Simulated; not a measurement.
**HfO2 (P4_2/nmc): band structure in Python**

Does HfO2 (P4_2/nmc) have a gap, and where are its band edges? Wanted for HfO2 (P4_2/nmc): a band structure.

Program: the Python package of the program. Level of theory: DFT PBE, plane waves, PAW. These are calculated values, not measurements.

## Step 1: Starting point

It takes space group P4_2/nmc (No. 137, tetragonal). Conventional cell: a = 3.558 Å, b = 3.558 Å, c = 5.172 Å, α = 90.00°, β = 90.00°, γ = 90.00°. Hf (site symmetry -4m2) has 4 O at 2.05 Å as nearest neighbours. O (site symmetry 2mm) is surrounded by 2 Hf at 2.05 Å.

No structure file is read: the coordinates are typed or built in the script.

## Step 2: The script

The input, run_bands.py:

```python
"""Bands of HfO2 along a path through the zone."""

from dataclasses import dataclass

import dft
import numpy as np


@dataclass
class Settings:
    mesh: tuple[int, ...] = (6, 6, 4)
    functional: str = "pbe"
    extra_bands: int = 8


opts = Settings()

crystal = (
    dft.Lattice.of([3.55802, 0.0, 0.0], [0.0, 3.55802, 0.0], [0.0, 0.0, 5.17186])
    .atom("Hf", [0.5, 0.5, 0.5])
    .atom("Hf", [0.0, 0.0, 0.0])
    .atom("O", [0.0, 0.5, 0.69721])
    .atom("O", [0.5, 0.0, 0.80279])
    .atom("O", [0.5, 0.0, 0.30279])
    .atom("O", [0.0, 0.5, 0.19721])
)

# vertices of the path, as fractions of the reciprocal vectors
path = [
    ("G", (0.0, 0.0, 0.0)),
    ("X", (0.0, 0.5, 0.0)),
    ("M", (0.5, 0.5, 0.0)),
    ("G", (0.0, 0.0, 0.0)),
    ("Z", (0.0, 0.0, 0.5)),
]
base = (
    crystal.calculation()
    .occupations(dft.OccupationsMethod.FIXED)
    .kpoints(mesh=opts.mesh)
    .functional(opts.functional)
    .band_structure([point for _, point in path], intervals=10)
    .scf(extra_bands=opts.extra_bands)
    .band_table()
)
planned = base.session().plan(threads=1)
facts = planned.describe()
print("plan:", facts["n_bands"], "bands,", len(facts["kpoints_frac"]), "k-points, plane waves", facts["n_pw_range"], "grid", facts["fft_dense"])
outcome = planned.execute()
data = outcome.report

print("%-22s %14.5f eV" % ("F = E - TS", data["free_energy_ev"]))
print("%-22s %14.5f eV" % ("E", data["internal_energy_ev"]))
print("%-22s %14.5f eV" % ("Harris-Foulkes", data["harris_foulkes_ev"]))
print("%-22s %14.5f eV" % ("Fermi level", data["fermi_energy_ev"]))

edges = data.get("band_edges_ev")
if edges:
    print(f"band edges on the mesh: {edges[0]:.3f} and {edges[1]:.3f} eV, gap {edges[1] - edges[0]:.3f} eV")
else:
    print("no band edges reported (a metal, or a gap too narrow for this smearing); Fermi level", round(data["fermi_energy_ev"], 3), "eV")

table = np.array(data["eigenvalues_ev"]) - data["fermi_energy_ev"]
filling = np.array(data["occupations"])
weights = np.tile(data["kweights"], len(table) // len(data["kweights"]))
print("band   lowest  highest (eV from E_F)  electrons")
for band in range(table.shape[1]):
    if table[:, band].max() > -8:
        print(f"{band + 1:4d} {table[:, band].min():8.3f} {table[:, band].max():8.3f} {weights @ filling[:, band]:18.4f}")
print("electrons counted from the table:", round(float(weights @ filling.sum(axis=1)), 5))

bands = outcome.band_structure()
fermi = bands.fermi_energy_ev
print(f"zero of the bands: {fermi:.3f} eV, the Fermi level found on the SCF mesh")
for spin, channel in enumerate(bands.channels):
    print("channel", spin, "- computed levels within 8 eV of the Fermi level")
    for i, (label, _) in enumerate(path):
        levels = channel.eigenvalues_ev[i * 10] - fermi
        print(f"  {label:3s}", " ".join(f"{e:7.3f}" for e in levels if abs(e) < 8))
```

## Step 3: The calls as engine input

The engine receives this input:

```yaml
crystal:
  lattice:
    - [3.55802, 0.0, 0.0]
    - [0.0, 3.55802, 0.0]
    - [0.0, 0.0, 5.17186]
  atoms:
    - { symbol: Hf, position: [0.5, 0.5, 0.5] }
    - { symbol: Hf, position: [0.0, 0.0, 0.0] }
    - { symbol: O, position: [0.0, 0.5, 0.69721] }
    - { symbol: O, position: [0.5, 0.0, 0.80279] }
    - { symbol: O, position: [0.5, 0.0, 0.30279] }
    - { symbol: O, position: [0.0, 0.5, 0.19721] }
kpoints:
  mp_grid:
    grid: [6, 6, 4]
  band_path:
    path:
      - [0.0, 0.0, 0.0]
      - [0.0, 0.5, 0.0]
      - [0.5, 0.5, 0.0]
      - [0.0, 0.0, 0.0]
      - [0.0, 0.0, 0.5]
    npoints: 10
hamiltonian:
  xc: pbe
scf:
  n_extra_bands: 8
  occupations:
    method: fixed
output:
  eigenvalues: true
```

## Step 4: Launch

Run with:

```
python run_bands.py
```

What it wrote:

```text
DeckWarning: basis.ecutwfc = 420 eV, auto-derived from the records' recommended cutoffs: set by Hf (normal level)
plan: 46 bands, 30 k-points, plane waves [1261, 1304] grid [24, 24, 36]
F = E - TS               -33722.95889 eV
E                        -33722.95889 eV
[...]
Fermi level                  15.20529 eV
band edges on the mesh: 15.205 and 19.976 eV, gap 4.771 eV
band   lowest  highest (eV from E_F)  electrons
  27   -5.731   -3.967             2.0000
  28   -5.731   -3.967             2.0000
  29   -4.581   -2.889             2.0000
  30   -4.581   -2.889             2.0000
  31   -3.475   -1.897             2.0000
  32   -3.353   -1.897             2.0000
  33   -2.712   -1.073             2.0000
  34   -2.712   -0.999             2.0000
  35   -1.616   -0.551             2.0000
  36   -1.616   -0.122             2.0000
  37   -1.080   -0.000             2.0000
  38   -0.970    0.000             2.0000
  39    4.771    6.028             0.0000
  40    4.786    6.028             0.0000
  41    5.676    6.348             0.0000
  42    5.685    6.348             0.0000
  43    6.553    8.727             0.0000
  44    7.351    8.727             0.0000
  45    7.485    9.964             0.0000
  46    7.485    9.964             0.0000
electrons counted from the table: 76.0
zero of the bands: 15.205 eV, the Fermi level found on the SCF mesh
channel 0 - computed levels within 8 eV of the Fermi level
  G    -5.351  -4.787  -4.581  -4.581  -2.628  -2.628  -1.311  -1.311  -0.678  -0.122  -0.069  -0.069   4.771   4.786   6.021   6.244   6.553   7.641
  X    -4.458  -4.458  -3.141  -3.141  -3.063  -3.063  -2.172  -2.172  -1.404  -1.404  -0.145  -0.145   5.181   5.181   6.206   6.206   7.551   7.551
  M    -5.731  -5.731  -2.889  -2.889  -2.808  -2.808  -1.073  -1.073  -0.797  -0.797  -0.496  -0.496   5.809   5.809   6.197   6.197   7.351   7.351   7.771   7.771
  G    -5.351  -4.787  -4.581  -4.581  -2.628  -2.628  -1.311  -1.311  -0.678  -0.122  -0.069  -0.069   4.771   4.786   6.021   6.244   6.553   7.641
  Z    -4.042  -4.042  -3.747  -3.747  -3.353  -3.353  -2.712  -2.712  -0.630  -0.630   0.000   0.000   5.442   5.442   5.751   5.751
```

(Warnings from the package without file and line.)

Wall time 4.5 s (1 thread of AMD EPYC 9B14 (Zen 4), shared host); peak memory 0.44 GiB.

## Step 5: Size and end state of the run

The report of the run holds:

| item | value |
| --- | --- |
| SCF cycles in all | 7 |
| k-points solved | 30 |
| plane waves | 1277 |
| bands | 46 |
| valence electrons | 76 |
| free energy (eV) | -33722.95889 |
| Fermi level (eV) | 15.205 |
| lowest empty less highest filled level on the mesh, by band count (eV) | 4.771 |

## Step 6: The bands that the run computed

The run's results hold a band table, bands.tsv.

bands.tsv at the labelled points (eV, zero at the valence-band top; the bands nearest the gap):

| point | band 35 | band 36 | band 37 | band 38 | band 39 | band 40 | band 41 | band 42 |
| --- | --- | --- | --- | --- | --- | --- | --- | --- |
| Γ | -0.68 | -0.12 | -0.07 | -0.07 | 4.77 | 4.79 | 6.02 | 6.24 |
| X | -1.40 | -1.40 | -0.14 | -0.14 | 5.18 | 5.18 | 6.21 | 6.21 |
| M | -0.80 | -0.80 | -0.50 | -0.50 | 5.81 | 5.81 | 6.20 | 6.20 |
| Γ | -0.68 | -0.12 | -0.07 | -0.07 | 4.77 | 4.79 | 6.02 | 6.24 |
| Z | -0.63 | -0.63 | 0.00 | 0.00 | 5.44 | 5.44 | 5.75 | 5.75 |

Highest filled and lowest empty level along the path:

```
distance (1/Å)  highest filled (eV)  lowest empty (eV)
          0.00                -0.07               4.77
          0.35                -0.06               5.14
          0.71                -0.07               5.20
          1.06                -0.16               5.30
          1.41                -0.39               5.67
          1.77                -0.50               5.81
          2.27                -0.10               5.67
          2.76                -0.08               5.02
          3.14                -0.06               4.82
          3.38                -0.02               5.04
          3.62                 0.00               5.44
```

## Step 7: What came out

| quantity | value |
| --- | --- |
| free energy | -33722.9589 eV (-5620.4931 eV/atom) |
| gap on the path | 4.77 eV, indirect |
| valence top / conduction bottom | at Z / at Γ |

What this shows: Along this path the gap is 4.77 eV and indirect, from the valence top at Z to the conduction bottom at Γ. Spin-orbit coupling is missing; it shifts edges that sit on the heavy atoms' p or d states. Reading the output:
- No spin polarisation was allowed.
- The zero of the levels is a convention of the potentials, so an absolute Fermi energy is no work function.
- This cell is a computed structure, which may not be the phase found in nature.
- Gaps and levels are Kohn-Sham values on a finite set of k-points, without spin-orbit coupling.
